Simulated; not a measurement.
Cs2InAgBr6: equation of state with PBEsol

Crystal: Cs2InAgBr6.

```
Cs In Ag Br
1.0
     0.00000    5.61200    5.61200
     5.61200    0.00000    5.61200
     5.61200    5.61200    0.00000
Cs In Ag Br
2 1 1 6
Direct
  0.25000 0.25000 0.25000
  0.75000 0.75000 0.75000
  0.00000 0.00000 0.00000
  0.50000 0.50000 0.50000
  0.75599 0.75599 0.24400
  0.75599 0.24400 0.75599
  0.24400 0.75599 0.24400
  0.24400 0.75599 0.75599
  0.24400 0.24400 0.75599
  0.75599 0.24400 0.24400
```

The cell comes from a database or a generator and needn't be the stable form of this composition.

```
Program             : unnamed code
Task                : equation of state
Functional          : PBEsol
Potentials or basis : built-in PAW
Cutoff              : 420 eV
Density cutoff      : 1680 eV
k mesh              : 4 × 4 × 4
Occupations         : fermi-dirac, width 0.05 eV
Spin                : no spin polarisation
```

```
Equilibrium volume                        : 32.78 Å³/atom (rough: see the caveat)
Bulk modulus at fixed shape and positions : 30 GPa (rough)
```

Energy against volume, from the lowest point:
```
volume (Å³/atom)  energy (meV/atom)
          33.228               0.00
          33.935               3.00
          34.642               8.30
          35.349              15.59
          36.056              24.64
          36.763              35.20
          37.470              47.09
```

All runs of the series together: 25 s on 4 threads of AMD EPYC 7R13 Processor (Zen 3), on a shared host.

Caveat: the minimum lies near or beyond the end of the volumes run; the cell was scaled at fixed shape and fractional positions, which overstates the stiffness of a crystal with free parameters, most of all of layers and chains. Spin-orbit coupling is left out, which matters for the levels of Cs.
